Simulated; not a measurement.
# AlPt2: a trial structure relaxed, part 3 of 4

Where does this trial cell of AlPt2 go when cell and atoms are let free?

DFT PBE, scalar-relativistic, plane waves, PAW. Earlier steps stand in the parts before.

**4. Final relaxation**

The end of the coarse run is made exact in the group found at a tolerance of 0.06 Å and reduced to its primitive cell.

The input, input.yaml:

```yaml
crystal:
  lattice:
    - [5.4468149626, 0.0, 0.0]
    - [0.0, 4.1158112948, 0.0]
    - [0.0, 0.0, 7.9947231316]
  atoms:
    - { symbol: Al, position: [0.8075283237, 0.75, 0.8955358743] }
    - { symbol: Al, position: [0.1924716763, 0.25, 0.1044641257] }
    - { symbol: Al, position: [0.3075283237, 0.75, 0.6044641257] }
    - { symbol: Al, position: [0.6924716763, 0.25, 0.3955358743] }
    - { symbol: Pt, position: [0.4585735708, 0.75, 0.2898516435] }
    - { symbol: Pt, position: [0.5414264292, 0.25, 0.7101483565] }
    - { symbol: Pt, position: [0.9585735708, 0.75, 0.2101483565] }
    - { symbol: Pt, position: [0.0414264292, 0.25, 0.7898516435] }
    - { symbol: Pt, position: [0.3356285678, 0.75, 0.932254135] }
    - { symbol: Pt, position: [0.6643714322, 0.25, 0.067745865] }
    - { symbol: Pt, position: [0.8356285678, 0.75, 0.567745865] }
    - { symbol: Pt, position: [0.1643714322, 0.25, 0.432254135] }
basis:
  ecutwfc: 420
kpoints:
  mp_grid: { grid: [8, 10, 6] }
hamiltonian:
  xc: pbe
scf:
  occupations: { method: gaussian, width: 0.1 }
output:
  forces: true
  stress: true
  eigenvalues: true
  write_density: true
  write_potential: true
  elf: true
  volumetric_format: npy
relax:
  adjacent_minimum: "off"
  f_tol: 0.01
  max_steps: 80
  cell: { stress_tol: 0.05 }
```

Run with:

```
$ dft run input.yaml --threads 1 --pin off --max-ram 2560MiB --backend cpu --events-out ev --progress --plain --runs-dir out
```

Output:

```text
Warning: RAYON_NUM_THREADS=1 ignored (pool sized by the plan → 1); use --threads N
[... 9 set-up lines as earlier in the session ...]
Crystal: 12 atoms, lattice volume = 179.226 Å³
Basis set: ecut = 420 eV, 3513 PW (Γ), exchange–correlation on 80×60×108 points (8 copies of the dense FFT grid, shifted against one another)
Bands: 94, of which v1, the nominal top of the filled ones, is band 78 counted from 1 (77 counted from 0)
[... 2 set-up lines as earlier in the session ...]
k-points: 120 of 480
[... 8 set-up lines as earlier in the session ...]
SCF iter   1: F=—  HF=-102344.339948 eV  |F-HF|=—  |Δ(HF+E_count)|=         —  Δρ=3.88e-3  dr2=1.07e-2  ethr=1.77e-3  ⟨swp⟩=5.2  Hψ=39822  notcnv=0  defer=333
preconditioner: auto → Kerker (q_TF=auto, 2.666 Å⁻¹)  [metal: Δε(μ)=0.015 eV  Ē_g=7.935 eV  σ=0.100 eV  W_gap=0.08  n_scr=56 (ndim 8)  ℏωp=26.6 eV  f_vac=0.000  D(μ)=4.44/eV (n_scr^D=32)]
SCF iter   2: F=—  HF=-102344.345961 eV  |F-HF|=—  |Δ(HF+E_count)|=   6.01e-3  Δρ=2.24e-3  dr2=3.59e-3  ethr=6.84e-6  ⟨swp⟩=2.0  Hψ=14420  notcnv=0  defer=360
SCF iter   3: F=—  HF=-102344.347697 eV  |F-HF|=—  |Δ(HF+E_count)|=   1.74e-3  Δρ=2.66e-4  dr2=9.28e-5  ethr=2.30e-6  ⟨swp⟩=2.3  Hψ=15464  notcnv=0  defer=360
SCF iter   4: F=—  HF=-102344.347679 eV  |F-HF|=—  |Δ(HF+E_count)|=   1.86e-5  Δρ=7.35e-5  dr2=1.09e-5  ethr=5.95e-8  ⟨swp⟩=2.8  Hψ=15751  notcnv=0  defer=360
SCF iter   5: F=—  HF=-102344.347676 eV  |F-HF|=—  |Δ(HF+E_count)|=   2.41e-6  Δρ=2.02e-5  dr2=8.24e-7  ethr=6.97e-9  ⟨swp⟩=2.6  Hψ=15198  notcnv=0  defer=360
SCF iter   6: F=-102344.347676 eV  HF=-102344.347676 eV  |F-HF|=1.13e-8  |Δ(HF+E_count)|=   2.12e-7  Δρ=4.13e-6  dr2=2.55e-8  ethr=6.41e-11  ⟨swp⟩=12.3  Hψ=73365  notcnv=0
SCF 1 converged in 6 iterations: F = -102344.347676 eV  dr2 = 2.55e-8
relax step   1: F+E_penalty+E_count = -102344.34767609 eV  Δ(F+E_penalty+E_count) = +0.000e0 eV  max|allowed force component| = 6.881e-2 eV/Å  Δτ_max = 0.0000 Å  P = +0.009 GPa  Ω = 179.226 Å³  (6 SCF iters, dr2 threshold 1.00e-7 eV, accepted)
Crystal: 12 atoms, lattice volume = 179.280 Å³
Basis set: ecut = 420 eV, 3533 PW (Γ), exchange–correlation on 80×60×108 points (8 copies of the dense FFT grid, shifted against one another)
[... 2 set-up lines as earlier in the session ...]
iter 1 solved again at ethr=1.73e-6 eV; its pass at ethr=3.10e-3 eV (dr2=2.70e-3 eV) is discarded
SCF iter   1: F=—  HF=-102344.352808 eV  |F-HF|=—  |Δ(HF+E_count)|=         —  Δρ=1.78e-3  dr2=2.70e-3  ethr=1.73e-6  ⟨swp⟩=2.0  Hψ=53564  notcnv=0
preconditioner: auto → Kerker (q_TF=auto, 2.666 Å⁻¹)  [metal: Δε(μ)=0.012 eV  Ē_g=7.935 eV  σ=0.100 eV  W_gap=0.07  n_scr=56 (ndim 8)  ℏωp=26.6 eV  f_vac=0.000  D(μ)=4.27/eV (n_scr^D=32)]
SCF iter   2: F=—  HF=-102344.352443 eV  |F-HF|=—  |Δ(HF+E_count)|=   3.64e-4  Δρ=1.00e-3  dr2=9.24e-4  ethr=1.73e-6  ⟨swp⟩=1.0  Hψ=11280  notcnv=0
SCF iter   3: F=—  HF=-102344.352263 eV  |F-HF|=—  |Δ(HF+E_count)|=   1.80e-4  Δρ=8.46e-5  dr2=1.01e-5  ethr=5.92e-7  ⟨swp⟩=2.0  Hψ=16000  notcnv=0
SCF iter   4: F=—  HF=-102344.352234 eV  |F-HF|=—  |Δ(HF+E_count)|=   2.98e-5  Δρ=1.61e-5  dr2=6.15e-7  ethr=6.45e-9  ⟨swp⟩=2.1  Hψ=17568  notcnv=0
iter 5 did not close the SCF: its close was put off for the readings that it lacked (scf_convergence_deferred on its scf_iter line)
SCF iter   5: F=-102344.352233 eV  HF=-102344.352233 eV  |F-HF|=2.06e-8  |Δ(HF+E_count)|=   9.78e-8  Δρ=4.74e-6  dr2=4.02e-8  ethr=3.94e-10  ⟨swp⟩=2.1  Hψ=16216  notcnv=0
SCF iter   6: F=-102344.352233 eV  HF=-102344.352233 eV  |F-HF|=1.51e-9  |Δ(HF+E_count)|=   1.00e-8  Δρ=9.42e-7  dr2=2.53e-9  ethr=2.58e-11  ⟨swp⟩=5.0  Hψ=60169  notcnv=0
SCF 2 converged in 6 iterations: F = -102344.352233 eV  dr2 = 2.53e-9
relax step   2: F+E_penalty+E_count = -102344.35223346 eV  Δ(F+E_penalty+E_count) = -4.557e-3 eV  max|allowed force component| = 3.086e-2 eV/Å  Δτ_max = 0.0163 Å  P = -0.025 GPa  Ω = 179.280 Å³  energy of the carried Pulay correction = -2.310e-5 eV  (6 SCF iters, dr2 threshold 5.70e-7 eV, accepted)
Crystal: 12 atoms, lattice volume = 179.253 Å³
iter 1 solved again at ethr=4.99e-7 eV; its pass at ethr=3.10e-3 eV (dr2=7.79e-4 eV) is discarded
SCF iter   1: F=—  HF=-102344.353516 eV  |F-HF|=—  |Δ(HF+E_count)|=         —  Δρ=8.96e-4  dr2=8.01e-4  ethr=4.99e-7  ⟨swp⟩=2.4  Hψ=40309  notcnv=0
preconditioner: auto → Kerker (q_TF=auto, 2.666 Å⁻¹)  [metal: Δε(μ)=0.023 eV  Ē_g=7.935 eV  σ=0.100 eV  W_gap=0.13  n_scr=56 (ndim 8)  ℏωp=26.6 eV  f_vac=0.000  D(μ)=4.21/eV (n_scr^D=24)]
SCF iter   2: F=—  HF=-102344.353412 eV  |F-HF|=—  |Δ(HF+E_count)|=   1.04e-4  Δρ=5.08e-4  dr2=2.83e-4  ethr=4.99e-7  ⟨swp⟩=1.0  Hψ=11280  notcnv=0
SCF iter   3: F=—  HF=-102344.353352 eV  |F-HF|=—  |Δ(HF+E_count)|=   5.99e-5  Δρ=5.31e-5  dr2=5.88e-6  ethr=1.82e-7  ⟨swp⟩=2.5  Hψ=16308  notcnv=0
SCF iter   4: F=—  HF=-102344.353318 eV  |F-HF|=—  |Δ(HF+E_count)|=   3.35e-5  Δρ=1.47e-5  dr2=3.19e-7  ethr=3.77e-9  ⟨swp⟩=2.0  Hψ=16804  notcnv=0
iter 5 did not close the SCF: its close was put off for the readings that it lacked (scf_convergence_deferred on its scf_iter line)
SCF iter   5: F=-102344.353318 eV  HF=-102344.353318 eV  |F-HF|=2.53e-9  |Δ(HF+E_count)|=   6.16e-8  Δρ=2.87e-6  dr2=1.16e-8  ethr=2.04e-10  ⟨swp⟩=2.0  Hψ=16811  notcnv=0
SCF iter   6: F=-102344.353318 eV  HF=-102344.353318 eV  |F-HF|=3.20e-10  |Δ(HF+E_count)|=  1.02e-10  Δρ=6.65e-7  dr2=8.44e-10  ethr=7.41e-12  ⟨swp⟩=4.2  Hψ=56566  notcnv=0
SCF 3 converged in 6 iterations: F = -102344.353318 eV  dr2 = 8.44e-10
relax step   3: F+E_penalty+E_count = -102344.35331799 eV  Δ(F+E_penalty+E_count) = -1.085e-3 eV  max|allowed force component| = 1.226e-2 eV/Å  Δτ_max = 0.0076 Å  P = +0.016 GPa  Ω = 179.253 Å³  energy of the carried Pulay correction = -1.160e-5 eV  (6 SCF iters, dr2 threshold 8.60e-8 eV, accepted)
[... 11 lines left out ...]
relax step   4: F+E_penalty+E_count = -102344.35341309 eV  Δ(F+E_penalty+E_count) = -9.510e-5 eV  max|allowed force component| = 2.161e-3 eV/Å  Δτ_max = 0.0029 Å  P = -0.055 GPa  Ω = 179.308 Å³  energy of the carried Pulay correction = -3.499e-5 eV  (6 SCF iters, accepted)
[... 12 lines left out ...]
relax step   5: F+E_penalty+E_count = -102344.35344942 eV  Δ(F+E_penalty+E_count) = -3.634e-5 eV  max|allowed force component| = 3.143e-4 eV/Å  Δτ_max = 0.0003 Å  P = +0.006 GPa  Ω = 179.255 Å³  energy of the carried Pulay correction = -1.221e-5 eV  (6 SCF iters, accepted)
[... 1 set-up line as earlier in the session ...]
iter 1 solved again at ethr=5.83e-8 eV; its pass at ethr=3.10e-3 eV (dr2=9.09e-5 eV) is discarded
SCF iter   1: F=—  HF=-102344.353487 eV  |F-HF|=—  |Δ(HF+E_count)|=         —  Δρ=3.07e-5  dr2=6.14e-8  ethr=5.83e-8  ⟨swp⟩=3.0  Hψ=67384  notcnv=0
SCF iter   2: F=—  HF=-102344.353463 eV  |F-HF|=—  |Δ(HF+E_count)|=   2.38e-5  Δρ=1.56e-5  dr2=1.34e-8  ethr=3.93e-11  ⟨swp⟩=2.8  Hψ=21963  notcnv=0
SCF iter   3: F=—  HF=-102344.353464 eV  |F-HF|=—  |Δ(HF+E_count)|=   9.25e-7  Δρ=4.45e-6  dr2=1.19e-9  ethr=8.61e-12  ⟨swp⟩=1.0  Hψ=11280  notcnv=0
iter 4 did not close the SCF: its close was put off for the readings that it lacked (scf_convergence_deferred on its scf_iter line)
SCF iter   4: F=-102344.353464 eV  HF=-102344.353464 eV  |F-HF|=5.82e-11  |Δ(HF+E_count)|=   8.26e-8  Δρ=1.93e-7  dr2=3.57e-11  ethr=1.00e-12  ⟨swp⟩=1.2  Hψ=12520  notcnv=0
iter 5 did not close the SCF: its close was put off for the readings that it lacked (scf_convergence_deferred on its scf_iter line)
SCF iter   5: F=-102344.353464 eV  HF=-102344.353464 eV  |F-HF|=0.00e0  |Δ(HF+E_count)|=  5.82e-11  Δρ=6.91e-8  dr2=6.64e-12  ethr=1.00e-12  ⟨swp⟩=1.0  Hψ=11280  notcnv=0
iter 6 did not close the SCF: its close was put off for the readings that it lacked (scf_convergence_deferred on its scf_iter line)
SCF iter   6: F=-102344.353464 eV  HF=-102344.353464 eV  |F-HF|=0.00e0  |Δ(HF+E_count)|=    0.00e0  Δρ=3.76e-8  dr2=1.89e-12  ethr=1.00e-12  ⟨swp⟩=1.0  Hψ=11280  notcnv=0
iter 7 did not close the SCF: its close was put off for the readings that it lacked (scf_convergence_deferred on its scf_iter line)
SCF iter   7: F=-102344.353464 eV  HF=-102344.353464 eV  |F-HF|=0.00e0  |Δ(HF+E_count)|=  1.46e-11  Δρ=1.74e-8  dr2=3.90e-13  ethr=1.00e-12  ⟨swp⟩=1.0  Hψ=11280  notcnv=0
SCF iter   8: F=-102344.353464 eV  HF=-102344.353464 eV  |F-HF|=4.37e-11  |Δ(HF+E_count)|=  1.46e-11  Δρ=4.80e-9  dr2=2.94e-14  ethr=1.00e-12  ⟨swp⟩=2.0  Hψ=28741  notcnv=0
SCF 6 converged in 8 iterations: F = -102344.353464 eV  dr2 = 2.94e-14
relax step   6: F+E_penalty+E_count = -102344.35346379 eV  Δ(F+E_penalty+E_count) = -1.436e-5 eV  max|allowed force component| = 3.229e-4 eV/Å  Δτ_max = 0.0000 Å  P = +0.007 GPa  Ω = 179.255 Å³  stress off target by 8.59e-3 GPa  SCF on the basis re-selected at this cell (its energy is not comparable with the rows above)  (8 SCF iters)
basis re-selected at this cell: Δ(F+E_penalty+E_count) = -1.436e-5 eV, ΔP = +0.000 GPa vs the last step (what re-selecting the basis moved, of the pressure what is left beyond the Pulay correction that the steps carried, after the strain that the cell walked since its last selection, with what the two solves' SCF thresholds leave and, on support functions, any second-order correction that the steps lacked; it is no measure of the basis error at this ecutwfc). This SCF's stress stands 8.59e-3 GPa from its target on what of the cell is left free (relax.cell.stress_tol is 5.00e-2 GPa) and its largest allowed force component is 3.23e-4 eV/Å (relax.f_tol is 1.00e-2 eV/Å): within both
SCF converged after 8 iterations
Free energy (F): -102344.353464 eV
Harris-Foulkes:  -102344.353464 eV  (|F-HF|=4.37e-11)
Internal energy: -102344.332444 eV  (E = F + TS)
E sigma→0 (E₀):  -102344.342954 eV
Entropy (-TS):   -0.021020 eV (-1.752 meV/atom)
Fermi energy:    18.631661 eV
--- Per-component energies (eV) ---
  E_band       = -1549.000294
  E_kinetic    = 5211.295927
  E_local      = -15499.155998  (includes V_loc(G=0)·N_el)
  E_nonlocal   = 1634.063679
  E_hartree    = 5989.638874
  E_xc         = -2262.153299
  E_vxc        = -2550.492754  (∫ρ·V_xc dr)
  E_paw        = -77501.872060  (= ΣΔE_a)
  E_vpaw       = -2323.990494  (= ΣTr[D̂ρ^β])
  E_aug_tail   = 0.001597  (compensation charges beyond the density's cutoff)
  E_ewald      = -19916.151165
  E_smearing   = -0.021020  (= −TS)
  E_closure    = 0.000000  (closes the sum)
  Σ components = -102344.353464   (vs F -102344.353464, Δ=0.00e0)
--- Forces (eV/Å), atoms counted from 1 ---
  atom   1  Al     0.00014295    -0.00000000     0.00010335
  atom   2  Al    -0.00014295     0.00000000    -0.00010335
  atom   3  Al     0.00014295    -0.00000000    -0.00010335
  atom   4  Al    -0.00014295     0.00000000     0.00010335
  atom   5  Pt    -0.00015764     0.00000000    -0.00028504
  atom   6  Pt     0.00015764    -0.00000000     0.00028504
  atom   7  Pt    -0.00015764     0.00000000     0.00028504
  atom   8  Pt     0.00015764    -0.00000000    -0.00028504
  atom   9  Pt    -0.00032289    -0.00000000     0.00012913
  atom  10  Pt     0.00032289     0.00000000    -0.00012913
  atom  11  Pt    -0.00032289     0.00000000    -0.00012913
  atom  12  Pt     0.00032289    -0.00000000     0.00012913
  max |Σ_I F_I| component: 5.20e-18 eV/Å
--- Stress (GPa, compression-positive) ---
        0.008595       0.000000      -0.000000
        0.000000       0.004287      -0.000000
       -0.000000      -0.000000       0.006740
  P = ⅓ Tr σ = 0.0065 GPa (0.065 kbar)
--- Band table (eV; the first three rows and the last of 120) ---
  k-point 0: bands = ["-79.7775", "-79.7750", "-79.7707", "-79.7698", "-79.7506", "-79.7491", "-79.7423", "-79.7421", "-34.1426", "-34.1275", "-34.1227", "-34.0876", "-34.0738", "-34.0624", "-34.0604", "-34.0507", "-34.0458", "-34.0234", "-34.0126", "-34.0105", "-33.9901", "-33.9858", "-33.9848", "-33.9836", "-33.9658", "-33.9495", "-33.9399", "-33.9330", "-33.9318", "-33.8945", "-33.8892", "-33.8865", "7.9197", "10.4030", "10.4032", "11.8277", "11.9658", "12.5021", "12.8345", "12.8377", "12.8553", "12.9224", "13.3190", "13.3669", "13.4115", "13.4172", "13.6183", "13.7549", "13.9521", "14.0379", "14.0541", "14.1945", "14.8968", "14.9671", "15.3474", "15.3760", "15.4526", "15.6060", "15.6374", "15.6430", "15.7680", "15.8625", "16.1509", "16.2150", "16.3148", "16.3558", "16.3927", "16.6161", "16.8386", "17.0757", "17.1117", "17.2275", "17.4906", "17.4942", "17.5729", "17.9953", "18.0020", "18.1558", "18.8601", "19.4660", "20.2359", "20.7385", "21.0830", "22.4703", "22.9983", "23.3478", "23.4129", "23.9069", "23.9079", "24.3427", "25.4279", "25.7387", "25.8245", "25.8413"]
  k-point 1: bands = ["-79.7773", "-79.7752", "-79.7706", "-79.7698", "-79.7505", "-79.7492", "-79.7422", "-79.7421", "-34.1414", "-34.1259", "-34.1243", "-34.0936", "-34.0737", "-34.0576", "-34.0561", "-34.0559", "-34.0421", "-34.0242", "-34.0118", "-34.0101", "-33.9932", "-33.9896", "-33.9886", "-33.9812", "-33.9615", "-33.9489", "-33.9408", "-33.9339", "-33.9278", "-33.8964", "-33.8891", "-33.8868", "7.9995", "9.7466", "10.9964", "11.9180", "11.9277", "12.5597", "12.7841", "12.8681", "12.9168", "12.9461", "13.3082", "13.3192", "13.4265", "13.4276", "13.5585", "13.6897", "13.9379", "14.0307", "14.1114", "14.1664", "14.8412", "15.0110", "15.1125", "15.2994", "15.4426", "15.5152", "15.6943", "15.7591", "15.7616", "15.9406", "16.2048", "16.2163", "16.3316", "16.3928", "16.5569", "16.5771", "16.8345", "17.0235", "17.0490", "17.3215", "17.4037", "17.4848", "17.6176", "17.8891", "17.9897", "18.6685", "18.7363", "19.3784", "20.2488", "20.4625", "20.8917", "22.3416", "22.9292", "23.2885", "23.7488", "23.8645", "24.4231", "24.4392", "25.0877", "25.7320", "25.7511", "25.9587"]
  k-point 2: bands = ["-79.7769", "-79.7757", "-79.7704", "-79.7699", "-79.7502", "-79.7495", "-79.7422", "-79.7422", "-34.1381", "-34.1283", "-34.1212", "-34.1040", "-34.0724", "-34.0631", "-34.0509", "-34.0443", "-34.0404", "-34.0273", "-34.0099", "-34.0084", "-34.0016", "-33.9974", "-33.9878", "-33.9816", "-33.9545", "-33.9459", "-33.9437", "-33.9367", "-33.9190", "-33.9016", "-33.8888", "-33.8875", "8.2362", "9.1339", "11.3908", "11.7953", "12.2057", "12.6687", "12.7506", "12.9553", "13.0002", "13.0119", "13.2221", "13.2665", "13.4096", "13.4539", "13.4692", "13.5424", "13.8854", "13.9715", "14.0951", "14.3457", "14.6877", "14.8457", "14.9651", "15.1655", "15.4507", "15.4542", "15.6352", "15.8296", "15.9628", "15.9720", "16.1702", "16.3341", "16.4330", "16.5072", "16.5694", "16.7454", "16.8935", "16.8994", "17.0616", "17.0841", "17.3802", "17.5964", "17.7382", "17.9576", "18.2577", "18.3327", "19.2044", "19.2643", "19.5146", "20.8157", "20.9322", "21.3655", "23.2000", "23.2206", "23.8110", "24.3091", "24.6893", "24.8742", "24.9490", "25.5562", "25.6461", "26.1362"]
  k-point 119: bands = ["-79.7723", "-79.7723", "-79.7723", "-79.7723", "-79.7469", "-79.7469", "-79.7469", "-79.7469", "-34.1050", "-34.1050", "-34.1050", "-34.1050", "-34.0734", "-34.0734", "-34.0734", "-34.0734", "-34.0327", "-34.0327", "-34.0327", "-34.0327", "-33.9731", "-33.9731", "-33.9731", "-33.9731", "-33.9507", "-33.9507", "-33.9507", "-33.9507", "-33.9069", "-33.9069", "-33.9069", "-33.9069", "11.4574", "11.4574", "11.4574", "11.4574", "11.8743", "11.8743", "11.8743", "11.8743", "13.4468", "13.4468", "13.4468", "13.4468", "13.9760", "13.9760", "13.9760", "13.9760", "14.3430", "14.3430", "14.3430", "14.3430", "14.5398", "14.5398", "14.5398", "14.5398", "15.1873", "15.1873", "15.1873", "15.1873", "15.8196", "15.8196", "15.8196", "15.8196", "16.1637", "16.1637", "16.1637", "16.1637", "16.5309", "16.5309", "16.5309", "16.5309", "16.9005", "16.9005", "16.9005", "16.9005", "18.4969", "18.4969", "18.4969", "18.4969", "20.6841", "20.6841", "20.6841", "20.6841", "22.2179", "22.2179", "22.2179", "22.2179", "25.7562", "25.7562", "25.7562", "25.7562", "26.5483", "26.5483"]
--- Relaxed structure (5 steps of the walk, 5 accepted, 1 SCFs on fresh bases) ---
  F+E_penalty+E_count = -102344.35346379 eV   max|allowed force component| = 3.229e-4 eV/Å   (the final SCF, on the basis selected at the relaxed cell)
  cell:  # Å, volume = 179.2549 Å³
    - [5.462640536114785, -2.604818364550839e-33, -7.581997464602668e-19]
    - [-2.5306654526427725e-33, 4.106177296482796, -1.2653323596979134e-33]
    - [-1.1128700154164385e-18, -2.45783423016008e-33, 7.991542363778687]
  atoms:
    - { symbol: Al, position: [0.8101113772573291, 0.75, 0.8965616374830568] }
    - { symbol: Al, position: [0.18988862274267068, 0.25, 0.10343836251694308] }
    - { symbol: Al, position: [0.3101113772573293, 0.75, 0.603438362516943] }
    - { symbol: Al, position: [0.6898886227426706, 0.25, 0.39656163748305684] }
    - { symbol: Pt, position: [0.45546947903742147, 0.75, 0.2901556405408936] }
    - { symbol: Pt, position: [0.5445305209625785, 0.25, 0.7098443594591062] }
    - { symbol: Pt, position: [0.9554694790374216, 0.75, 0.20984435945910634] }
    - { symbol: Pt, position: [0.0445305209625784, 0.25, 0.7901556405408936] }
    - { symbol: Pt, position: [0.3396987167572226, 0.75, 0.9310938386052303] }
    - { symbol: Pt, position: [0.6603012832427773, 0.25, 0.06890616139476952] }
    - { symbol: Pt, position: [0.8396987167572225, 0.75, 0.5689061613947697] }
    - { symbol: Pt, position: [0.16030128324277737, 0.25, 0.43109383860523043] }
```

Run time: 11 min. Hardware: 1 thread of Arm Neoverse V2, shared host; peak memory 1.4 GiB.

The steps of the relaxation:

```
step  E - E(step 1) (eV/cell)  largest force component (eV/Å)  pressure (GPa)  volume (Å³)
   1                   0.0000                          0.0688            0.01       179.23
   2                  -0.0046                          0.0309           -0.03       179.28
   3                  -0.0056                          0.0123            0.02       179.25
   4                  -0.0057                          0.0022           -0.06       179.31
   5                  -0.0058                          0.0003            0.01       179.25
   6                  -0.0058                          0.0003            0.01       179.25
```

Step 1 is the start. Step 6 repeats the geometry before it on a plane-wave basis chosen anew for that cell, so its energy need not be comparable with the rows above.

|  | before | after | change |
| --- | --- | --- | --- |
| a (Å) | 5.447 | 5.463 | +0.3 % |
| b (Å) | 4.116 | 4.106 | -0.2 % |
| c (Å) | 7.995 | 7.992 | 0.0 % |
| volume (Å³/atom) | 14.94 | 14.94 | 0.0 % |
| shortest distance (Å) | 2.564 | 2.565 | 0.0 % |
| space group (0.01 Å) | Pnma | Pnma | same |

Forces and stress were held to the start's 8 operations: a distortion of lower symmetry was not tested.

Density in a lattice plane of the grid's cell (edges 5.46 and 7.99 Å, at 0.250 of the third edge), which holds Al and Pt.

Ten even steps from ' ' (0.06 e/Å³) to '@' (11.37 e/Å³):
```
                                
....                            
++**--..                      ::
@@@@**::        ::::..      ..==
##%%++..      --##%%++..      --
::::..      ..==@@@@**::        
              ::++**--..        
                ....            
                                
  ::====::                      
..++@@@@++..                    
..==%%%%++..                    
  ..----..                      
                                
                                
                                
                  ..----..      
                ..==%%%%++..    
                ..++@@@@++..    
                  ::====::      
```
Columns run along the first of these edges and rows up along the second, over one cell in 16 and 20 even steps from the bottom left corner. Atoms in the plane (fractional): Al at (0.19, 0.10), Al at (0.69, 0.40), Pt at (0.54, 0.71), Pt at (0.04, 0.79), Pt at (0.66, 0.07), Pt at (0.16, 0.43).

ELF in the same plane.

Ten even steps from '0' (0.01) to '9' (0.68):
```
4666532233443333
5654322223333334
9985322233333347
9996333577643358
9996345899963458
7764335899963335
3333334799853222
2333333456543222
3344333346665322
4799743356754444
6999963343000465
6899964451010376
4688743343000365
3455543245654433
3577642235776422
4565443334555432
4300036546887433
5101037668999644
4300046569999633
5675444447997433
```
Columns run along the first of these edges and rows up along the second, over one cell in 16 and 20 even steps from the bottom left corner. Atoms in the plane (fractional): Al at (0.19, 0.10), Al at (0.69, 0.40), Pt at (0.54, 0.71), Pt at (0.04, 0.79), Pt at (0.66, 0.07), Pt at (0.16, 0.43).

Both are smooth fields of the valence electrons: close to the nuclei they are not physical.

The highest ELF values outside the cores: 0.57 on the Al–Pt line, 1.0 Å from Al.

(Continued in part 4 of 4.)
